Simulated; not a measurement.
# K: a line through an energy map

One line of a two-coordinate grid on K (Pm-3m, No. 221; 1 atom in the cell): volume per atom is varied, at c/a of the conventional cell = 1.232.

Method: DFT r2SCAN, scalar-relativistic, plane waves, PAW.

27 further runs of the same task are left out: 27 set aside as unsound or not needed.

### 1 Starting point

The structure is cubic, space group Pm-3m (No. 221). The conventional cell has a = 4.310 Å, b = 4.310 Å, c = 4.310 Å, α = 90.00°, β = 90.00°, γ = 90.00°. K (site symmetry m-3m) has 6 K at 4.31 Å as nearest neighbours.

Coordinates:

```
CELL_PARAMETERS angstrom
4.31044 0.00000 0.00000
0.00000 4.31044 0.00000
0.00000 0.00000 4.31044
ATOMIC_POSITIONS crystal
K 0.00000 0.00000 0.00000
```

It goes back to an entry of the Materials Project, which need not be the stable form.

It is the result of an earlier relaxation at this level (volume 80.09 Å³/atom; gap on the mesh: none (metal)).

### 2 Plan of the line

The energy is mapped over volume and the cell's shape.

- volume per atom: 7 values from 67.3 to 92.9 Å³
- c/a of the conventional cell: 9 values from 0.659 to 1.518

Nothing else is relaxed (symmetry fixes all fractional coordinates). Energies count from the relaxed crystal. Points are written as (first, second).

### 3 Grid point (67.3 Å³, 1.232)

Contents of input.yaml:

```yaml
crystal:
  lattice:
    - [3.793922426, 0.0, 0.0]
    - [0.0, 3.793922426, 0.0]
    - [0.0, 0.0, 4.6737330366]
  atoms:
    - { symbol: K, position: [0.0, 0.0, 0.0] }
basis:
  ecutwfc: 500
kpoints:
  mp_grid: { grid: [12, 12, 12] }
hamiltonian:
  xc: r2scan
scf:
  occupations: { method: gaussian, width: 0.15 }
output:
  forces: true
  stress: true
  eigenvalues: true
```

Command:

```
$ dft run input.yaml --threads 1 --pin off --max-ram 2048MiB --backend cpu --events-out ev --progress --plain --runs-dir out
```

Log, shortened:

```text
Warning: RAYON_NUM_THREADS=1 ignored (pool sized by the plan → 1); use --threads N
[...]
Pseudopotentials: kind: paw
Pseudopotential: K, paw, valence charge 9, recommended cutoff 500 eV (meta_gga), K.paw
Functional definition: r2SCAN
[...]
Crystal: 1 atoms, lattice volume = 67.273 Å³
Basis set: ecut = 500 eV, 1705 PW (Γ), exchange–correlation on 120×120×144 points (64 copies of the dense FFT grid, shifted against one another)
Bands: 9, of which v1, the nominal top of the filled ones, is band 5 counted from 1 (4 counted from 0)
Symmetry: 16 space group operations
Space group: P4/mmm (ITA 123), of the structure as read, at distance tolerance 4.1e-5 Å
k-points: 196 of 1728
[...]
SCF iter   1: F=—  HF=-1542.267632 eV  |F-HF|=—  |Δ(HF+E_count)|=         —  Δρ=2.76e-3  dr2=7.73e-3  dr2_τ=1.83e-4  ethr=1.77e-3  ⟨swp⟩=6.0  Hψ=13544  notcnv=0
[...]
SCF iter   6: F=-1542.268965 eV  HF=-1542.268965 eV  |F-HF|=1.19e-10  |Δ(HF+E_count)|=   1.18e-8  Δρ=1.83e-6  dr2=2.51e-9  dr2_τ=4.27e-10  ethr=1.11e-9  ⟨swp⟩=6.3  Hψ=9495  notcnv=0
[...]
SCF converged after 6 iterations
Free energy (F): -1542.268965 eV
[...]
E sigma→0 (E₀):  -1542.265003 eV
Entropy (-TS):   -0.007923 eV (-7.923 meV/atom)
Fermi energy:    2.246643 eV
[...]
--- Forces (eV/Å), atoms counted from 1 ---
  atom   1  K     -0.00000000     0.00000000     0.00000000
[...]
--- Stress (GPa, compression-positive) ---
        1.800771       0.000000       0.000000
        0.000000       1.800771       0.000000
        0.000000       0.000000      -1.039637
  P = ⅓ Tr σ = 0.8540 GPa (8.540 kbar)
--- Band table (eV; the first three rows and the last of 196) ---
  k-point 0: bands = ["-31.6623", "-14.3096", "-14.2716", "-14.2716", "-0.1754", "4.8681", "5.6032", "7.5380", "9.0131"]
[...]
```

Run time: 3.8 s. Hardware: 1 thread of AMD EPYC 9R45 (Zen 5), shared host; peak memory 0.62 GiB.

On the map this point reads 105 meV/atom.

### 4 The run at (71.5 Å³, 1.232)

input.yaml: that of step 3 with these lines changed.

```diff
@@ -2,5 +2,5 @@
   lattice:
-    - [3.793922426, 0.0, 0.0]
-    - [0.0, 3.793922426, 0.0]
-    - [0.0, 0.0, 4.6737330366]
+    - [3.8725878415, 0.0, 0.0]
+    - [0.0, 3.8725878415, 0.0]
+    - [0.0, 0.0, 4.7706409619]
   atoms:
@@ -19 +19,5 @@
   eigenvalues: true
+  write_density: true
+  write_potential: true
+  elf: true
+  volumetric_format: npy
```

Command:

```
$ dft run input.yaml --threads 1 --pin off --max-ram 2048MiB --backend cpu --events-out ev --progress --plain --runs-dir out
```

Log, shortened:

```text
[...]
SCF converged after 6 iterations
Free energy (F): -1542.287790 eV
[...]
E sigma→0 (E₀):  -1542.283840 eV
Entropy (-TS):   -0.007899 eV (-7.899 meV/atom)
Fermi energy:    1.975492 eV
[...]
--- Forces (eV/Å), atoms counted from 1 ---
  atom   1  K     -0.00000000     0.00000000     0.00000000
[...]
--- Stress (GPa, compression-positive) ---
        1.393365      -0.000000      -0.000000
       -0.000000       1.393365      -0.000000
       -0.000000      -0.000000      -1.076451
  P = ⅓ Tr σ = 0.5701 GPa (5.701 kbar)
--- Band table (eV; the first three rows and the last of 196) ---
  k-point 0: bands = ["-31.9319", "-14.5874", "-14.5567", "-14.5567", "-0.3651", "4.6093", "5.3501", "7.0543", "8.6308"]
[...]
```

It took 5.1 s on 1 thread of AMD EPYC 9R45 (Zen 5), shared host; peak memory 0.62 GiB.

Density in a lattice plane of the grid's cell (edges 3.87 and 4.77 Å, at 0.000 of the third edge), which holds K.

Values in e/Å³, 12 rows by 10 columns:
```
3.81 2.81 0.83 0.13 0.03 0.02 0.03 0.13 0.83 2.81
1.18 0.77 0.24 0.06 0.02 0.02 0.02 0.06 0.24 0.77
0.15 0.11 0.05 0.02 0.02 0.02 0.02 0.02 0.05 0.11
0.03 0.02 0.02 0.02 0.02 0.02 0.02 0.02 0.02 0.02
0.01 0.01 0.01 0.01 0.02 0.02 0.02 0.01 0.01 0.01
0.01 0.01 0.01 0.01 0.01 0.01 0.01 0.01 0.01 0.01
0.01 0.01 0.01 0.01 0.02 0.02 0.02 0.01 0.01 0.01
0.03 0.02 0.02 0.02 0.02 0.02 0.02 0.02 0.02 0.02
0.15 0.11 0.05 0.02 0.02 0.02 0.02 0.02 0.05 0.11
1.18 0.77 0.24 0.06 0.02 0.02 0.02 0.06 0.24 0.77
3.81 2.81 0.83 0.13 0.03 0.02 0.03 0.13 0.83 2.81
4.03 3.85 1.29 0.18 0.04 0.02 0.04 0.18 1.29 3.85
```
Columns run along the first of these edges and rows up along the second, over one cell in 10 and 12 even steps from the bottom left corner. Atoms in the plane (fractional): K at (0.00, 0.00).

ELF in the same plane.

Values, 12 rows by 10 columns:
```
0.81 0.87 0.83 0.32 0.03 0.06 0.03 0.32 0.83 0.87
0.86 0.82 0.57 0.08 0.03 0.10 0.03 0.08 0.57 0.82
0.42 0.29 0.07 0.03 0.08 0.26 0.08 0.03 0.07 0.29
0.03 0.03 0.03 0.08 0.30 0.43 0.30 0.08 0.03 0.03
0.07 0.09 0.17 0.35 0.46 0.50 0.46 0.35 0.17 0.09
0.27 0.30 0.38 0.45 0.51 0.52 0.51 0.45 0.38 0.30
0.07 0.09 0.17 0.35 0.46 0.50 0.46 0.35 0.17 0.09
0.03 0.03 0.03 0.08 0.30 0.43 0.30 0.08 0.03 0.03
0.42 0.29 0.07 0.03 0.08 0.26 0.08 0.03 0.07 0.29
0.86 0.82 0.57 0.08 0.03 0.10 0.03 0.08 0.57 0.82
0.81 0.87 0.83 0.32 0.03 0.06 0.03 0.32 0.83 0.87
0.49 0.81 0.86 0.45 0.04 0.04 0.04 0.45 0.86 0.81
```
Columns run along the first of these edges and rows up along the second, over one cell in 10 and 12 even steps from the bottom left corner. Atoms in the plane (fractional): K at (0.00, 0.00).

Both are smooth fields of the valence electrons: close to the nuclei they are not physical.

The highest ELF values outside the cores: 0.67 between the atoms, 2.7 Å from K.

On the map this point reads 86 meV/atom.

### 5 Grid point (75.8 Å³, 1.232)

Contents of input.yaml:

```yaml
crystal:
  lattice:
    - [3.9481635749, 0.0, 0.0]
    - [0.0, 3.9481635749, 0.0]
    - [0.0, 0.0, 4.8637427079]
  atoms:
    - { symbol: K, position: [0.0, 0.0, 0.0] }
basis:
  ecutwfc: 500
kpoints:
  mp_grid: { grid: [12, 12, 12] }
hamiltonian:
  xc: r2scan
scf:
  occupations: { method: gaussian, width: 0.15 }
output:
  forces: true
  stress: true
  eigenvalues: true
```

Command:

```
$ dft run input.yaml --threads 1 --pin off --max-ram 2048MiB --backend cpu --events-out ev --progress --plain --runs-dir out
```

Log, shortened:

```text
[...]
SCF converged after 6 iterations
Free energy (F): -1542.299924 eV
[...]
E sigma→0 (E₀):  -1542.295941 eV
Entropy (-TS):   -0.007966 eV (-7.966 meV/atom)
Fermi energy:    1.735668 eV
[...]
--- Forces (eV/Å), atoms counted from 1 ---
  atom   1  K     -0.00000000    -0.00000000     0.00000000
[...]
--- Stress (GPa, compression-positive) ---
        1.066364       0.000000       0.000000
        0.000000       1.066364       0.000000
        0.000000       0.000000      -1.084548
  P = ⅓ Tr σ = 0.3494 GPa (3.494 kbar)
--- Band table (eV; the first three rows and the last of 196) ---
  k-point 0: bands = ["-32.1759", "-14.8380", "-14.8124", "-14.8124", "-0.5301", "4.3764", "5.1199", "6.6253", "8.2872"]
[...]
```

Run time: 4.1 s. Hardware: 1 thread of AMD EPYC 9R45 (Zen 5), shared host; peak memory 0.65 GiB.

Energy on the map's scale: 74 meV/atom.

### 6 Point (80.1 Å³, 1.232)

input.yaml: that of step 5 with these lines changed.

```diff
@@ -2,5 +2,5 @@
   lattice:
-    - [3.9481635749, 0.0, 0.0]
-    - [0.0, 3.9481635749, 0.0]
-    - [0.0, 0.0, 4.8637427079]
+    - [4.0209598298, 0.0, 0.0]
+    - [0.0, 4.0209598298, 0.0]
+    - [0.0, 0.0, 4.9534204143]
   atoms:
```

Command:

```
$ dft run input.yaml --threads 1 --pin off --max-ram 2048MiB --backend cpu --events-out ev --progress --plain --runs-dir out
```

Log, shortened:

```text
Warning: RAYON_NUM_THREADS=1 ignored (pool sized by the plan → 1); use --threads N
[...]
[... 3 set-up lines as earlier in the session ...]
[...]
Crystal: 1 atoms, lattice volume = 80.087 Å³
Basis set: ecut = 500 eV, 2067 PW (Γ), exchange–correlation on 120×120×160 points (64 copies of the dense FFT grid, shifted against one another)
Bands: 9, of which v1, the nominal top of the filled ones, is band 5 counted from 1 (4 counted from 0)
[... 1 set-up line as earlier in the session ...]
Space group: P4/mmm (ITA 123), of the structure as read, at distance tolerance 4.3e-5 Å
k-points: 196 of 1728
[...]
SCF iter   1: F=—  HF=-1542.299716 eV  |F-HF|=—  |Δ(HF+E_count)|=         —  Δρ=2.57e-3  dr2=8.68e-3  dr2_τ=1.60e-4  ethr=1.77e-3  ⟨swp⟩=5.9  Hψ=13458  notcnv=0
[...]
SCF iter   6: F=-1542.306846 eV  HF=-1542.306846 eV  |F-HF|=2.58e-8  |Δ(HF+E_count)|=   5.90e-7  Δρ=5.31e-6  dr2=7.49e-8  dr2_τ=8.49e-10  ethr=1.11e-9  ⟨swp⟩=4.9  Hψ=9493  notcnv=0
[...]
SCF converged after 6 iterations
Free energy (F): -1542.306846 eV
[...]
E sigma→0 (E₀):  -1542.302794 eV
Entropy (-TS):   -0.008103 eV (-8.103 meV/atom)
Fermi energy:    1.522028 eV
[...]
--- Forces (eV/Å), atoms counted from 1 ---
  atom   1  K      0.00000000     0.00000000     0.00000000
[...]
--- Stress (GPa, compression-positive) ---
        0.801508       0.000000       0.000000
        0.000000       0.801508       0.000000
        0.000000       0.000000      -1.072145
  P = ⅓ Tr σ = 0.1770 GPa (1.770 kbar)
--- Band table (eV; the first three rows and the last of 196) ---
  k-point 0: bands = ["-32.3972", "-15.0650", "-15.0425", "-15.0425", "-0.6748", "4.1657", "4.9093", "6.2425", "7.9769"]
[...]
```

It took 4.3 s on 1 thread of AMD EPYC 9R45 (Zen 5), shared host; peak memory 0.67 GiB.

Energy on the map's scale: 67 meV/atom.

### 7 Grid point (84.4 Å³, 1.232)

input.yaml: that of step 6 with these lines changed.

```diff
@@ -2,5 +2,5 @@
   lattice:
-    - [4.0209598298, 0.0, 0.0]
-    - [0.0, 4.0209598298, 0.0]
-    - [0.0, 0.0, 4.9534204143]
+    - [4.0912120444, 0.0, 0.0]
+    - [0.0, 4.0912120444, 0.0]
+    - [0.0, 0.0, 5.0399641175]
   atoms:
```

Command:

```
$ dft run input.yaml --threads 1 --pin off --max-ram 2048MiB --backend cpu --events-out ev --progress --plain --runs-dir out
```

Log, shortened:

```text
Warning: RAYON_NUM_THREADS=1 ignored (pool sized by the plan → 1); use --threads N
[...]
[... 3 set-up lines as earlier in the session ...]
[...]
Crystal: 1 atoms, lattice volume = 84.359 Å³
Basis set: ecut = 500 eV, 2155 PW (Γ), exchange–correlation on 120×120×160 points (64 copies of the dense FFT grid, shifted against one another)
Bands: 9, of which v1, the nominal top of the filled ones, is band 5 counted from 1 (4 counted from 0)
[... 1 set-up line as earlier in the session ...]
Space group: P4/mmm (ITA 123), of the structure as read, at distance tolerance 4.4e-5 Å
k-points: 196 of 1728
[...]
SCF iter   1: F=—  HF=-1542.300754 eV  |F-HF|=—  |Δ(HF+E_count)|=         —  Δρ=2.43e-3  dr2=7.23e-3  dr2_τ=1.56e-4  ethr=1.77e-3  ⟨swp⟩=5.8  Hψ=13424  notcnv=0
[...]
SCF iter   7: F=-1542.309686 eV  HF=-1542.309686 eV  |F-HF|=6.05e-9  |Δ(HF+E_count)|=   7.49e-8  Δρ=1.99e-6  dr2=1.65e-8  dr2_τ=3.12e-11  ethr=1.11e-9  ⟨swp⟩=3.2  Hψ=6815  notcnv=0
[...]
SCF converged after 7 iterations
Free energy (F): -1542.309686 eV
[...]
E sigma→0 (E₀):  -1542.305545 eV
Entropy (-TS):   -0.008282 eV (-8.282 meV/atom)
Fermi energy:    1.330480 eV
[...]
--- Forces (eV/Å), atoms counted from 1 ---
  atom   1  K      0.00000000     0.00000000     0.00000000
[...]
--- Stress (GPa, compression-positive) ---
        0.585064       0.000000       0.000000
        0.000000       0.585064       0.000000
        0.000000       0.000000      -1.045094
  P = ⅓ Tr σ = 0.0417 GPa (0.417 kbar)
--- Band table (eV; the first three rows and the last of 196) ---
  k-point 0: bands = ["-32.5999", "-15.2725", "-15.2518", "-15.2518", "-0.8023", "3.9736", "4.7147", "5.8985", "7.6944"]
[...]
```

Run time: 5 s. Hardware: 1 thread of AMD EPYC 9R45 (Zen 5), shared host; peak memory 0.68 GiB.

That is 64 meV/atom from the zero.

### 8 Point (88.6 Å³, 1.232)

input.yaml: that of step 7 with these lines changed.

```diff
@@ -2,5 +2,5 @@
   lattice:
-    - [4.0912120444, 0.0, 0.0]
-    - [0.0, 4.0912120444, 0.0]
-    - [0.0, 0.0, 5.0399641175]
+    - [4.1591230049, 0.0, 0.0]
+    - [0.0, 4.1591230049, 0.0]
+    - [0.0, 0.0, 5.1236236298]
   atoms:
```

Command:

```
$ dft run input.yaml --threads 1 --pin off --max-ram 2048MiB --backend cpu --events-out ev --progress --plain --runs-dir out
```

Log, shortened:

```text
Warning: RAYON_NUM_THREADS=1 ignored (pool sized by the plan → 1); use --threads N
[...]
[... 3 set-up lines as earlier in the session ...]
[...]
Crystal: 1 atoms, lattice volume = 88.630 Å³
Basis set: ecut = 500 eV, 2251 PW (Γ), exchange–correlation on 128×128×160 points (64 copies of the dense FFT grid, shifted against one another)
Bands: 9, of which v1, the nominal top of the filled ones, is band 5 counted from 1 (4 counted from 0)
[... 1 set-up line as earlier in the session ...]
Space group: P4/mmm (ITA 123), of the structure as read, at distance tolerance 4.5e-5 Å
k-points: 196 of 1728
[...]
SCF iter   1: F=—  HF=-1542.299308 eV  |F-HF|=—  |Δ(HF+E_count)|=         —  Δρ=2.29e-3  dr2=5.32e-3  dr2_τ=1.52e-4  ethr=1.77e-3  ⟨swp⟩=5.7  Hψ=13293  notcnv=0
[...]
SCF iter   7: F=-1542.309325 eV  HF=-1542.309325 eV  |F-HF|=1.01e-8  |Δ(HF+E_count)|=   2.06e-7  Δρ=3.69e-6  dr2=6.54e-8  dr2_τ=4.65e-11  ethr=1.11e-9  ⟨swp⟩=3.4  Hψ=7536  notcnv=0
[...]
SCF converged after 7 iterations
Free energy (F): -1542.309325 eV
[...]
E sigma→0 (E₀):  -1542.305086 eV
Entropy (-TS):   -0.008478 eV (-8.478 meV/atom)
Fermi energy:    1.158059 eV
[...]
--- Forces (eV/Å), atoms counted from 1 ---
  atom   1  K     -0.00000000    -0.00000000     0.00000000
[...]
--- Stress (GPa, compression-positive) ---
        0.407314      -0.000000      -0.000000
       -0.000000       0.407314      -0.000000
       -0.000000      -0.000000      -1.007524
  P = ⅓ Tr σ = -0.0643 GPa (-0.643 kbar)
--- Band table (eV; the first three rows and the last of 196) ---
  k-point 0: bands = ["-32.7851", "-15.4619", "-15.4420", "-15.4420", "-0.9153", "3.7981", "4.5342", "5.5884", "7.4364"]
[...]
```

Wall time 5.4 s (1 thread of AMD EPYC 9R45 (Zen 5), shared host); peak memory 0.71 GiB.

That is 65 meV/atom from the zero.

### 9 Changing settings: symmetry.detect false

input.yaml: that of step 8 with these lines changed.

```diff
@@ -7,2 +7,3 @@
     - { symbol: K, position: [0.0, 0.0, 0.0] }
+  symmetry: { detect: false }
 basis:
@@ -17,3 +18,3 @@
   forces: true
+  eigenvalues: true
   stress: true
-  eigenvalues: true
```

Command:

```
$ dft run input.yaml --threads 1 --pin off --max-ram 2048MiB --backend cpu --events-out ev --progress --plain --runs-dir out
```

Log, shortened:

```text
Warning: RAYON_NUM_THREADS=1 ignored (pool sized by the plan → 1); use --threads N
[...]
[... 3 set-up lines as earlier in the session ...]
[...]
Crystal: 1 atoms, lattice volume = 88.630 Å³
Basis set: ecut = 500 eV, 2251 PW (Γ), exchange–correlation on 128×128×160 points (64 copies of the dense FFT grid, shifted against one another)
Bands: 9, of which v1, the nominal top of the filled ones, is band 5 counted from 1 (4 counted from 0)
Symmetry: 1 space group operations
k-points: 868 of 1728 (time reversal used)
[...]
SCF iter   1: F=—  HF=-1542.299310 eV  |F-HF|=—  |Δ(HF+E_count)|=         —  Δρ=2.28e-3  dr2=5.31e-3  dr2_τ=1.51e-4  ethr=1.77e-3  ⟨swp⟩=5.6  Hψ=59046  notcnv=0
[...]
SCF iter   7: F=-1542.309325 eV  HF=-1542.309325 eV  |F-HF|=1.01e-8  |Δ(HF+E_count)|=   2.09e-7  Δρ=3.94e-6  dr2=7.47e-8  dr2_τ=4.60e-11  ethr=1.11e-9  ⟨swp⟩=3.4  Hψ=33725  notcnv=0
[...]
SCF converged after 7 iterations
Free energy (F): -1542.309325 eV
[...]
E sigma→0 (E₀):  -1542.305086 eV
Entropy (-TS):   -0.008478 eV (-8.478 meV/atom)
Fermi energy:    1.158063 eV
[...]
--- Forces (eV/Å), atoms counted from 1 ---
  atom   1  K     -0.00000195     0.00000310    -0.00000188
[...]
--- Stress (GPa, compression-positive) ---
        0.407321       0.000000       0.000000
        0.000000       0.407320       0.000000
        0.000000       0.000000      -1.007522
  P = ⅓ Tr σ = -0.0643 GPa (-0.643 kbar)
--- Band table (eV; the first three rows and the last of 868) ---
  k-point 0: bands = ["-32.7851", "-15.4618", "-15.4420", "-15.4420", "-0.9153", "3.7981", "4.5342", "5.5884", "7.4364"]
[...]
```

It took 35 s on 1 thread of AMD EPYC 9R45 (Zen 5), shared host; peak memory 1.6 GiB.

```
    run     ending  energy change  pressure (GPa)  gap (eV)  force (eV/Å)  cycles   time
 step 8  converged              0            -0.1      0.00          0.00       7  5.4 s
variant  converged   0.0 meV/atom            -0.1      0.00          0.00       7   35 s
```

Energy and cycle count are those of the reference, so the change (use of symmetry) left the result and the number of cycles as they were. Cost: 35 s against 5.4 s.

### 10 Results

| volume per atom (Å³) | step | energy (meV/atom) | slope (meV/atom per Å³) | pressure (GPa) |
| --- | --- | --- | --- | --- |
| 67.3 | 3 | 105 | −5.3 | 0.85 |
| 71.5 | 4 | 86 | −3.6 | 0.57 |
| 75.8 | 5 | 74 | −2.2 | 0.35 |
| 80.1 | 6 | 67 | −1.1 | 0.18 |
| 84.4 | 7 | 64 | −0.3 | 0.04 |
| 88.6 | 8 | 65 | 0.4 | −0.06 |
| 92.9 | – | 68 | 0.9 | −0.15 |

Energies count from the relaxed crystal. Rows without a step come from runs not printed here or follow by symmetry. Slopes come from the forces (and the stress, where the cell changes), not from differences of energies.

```
                                                    run       outcome
step 9, run with symmetry.detect false (against step 8)  0.0 meV/atom
```

Along the line the energy is lowest at 84.4 Å³, 64 meV/atom from the zero. A fit to energies and slopes at the lowest point and its two neighbours puts the minimum at 85.92 Å³, with a curvature of about 0.16 meV/atom per (Å³)². V·d²E/dV² there is about 2.2 GPa, a bulk modulus under this line's constraint. The highest point computed, at 67.3 Å³, lies 41 meV/atom above the lowest. This is one cut through a surface in two coordinates; the map's lowest point lies off it.
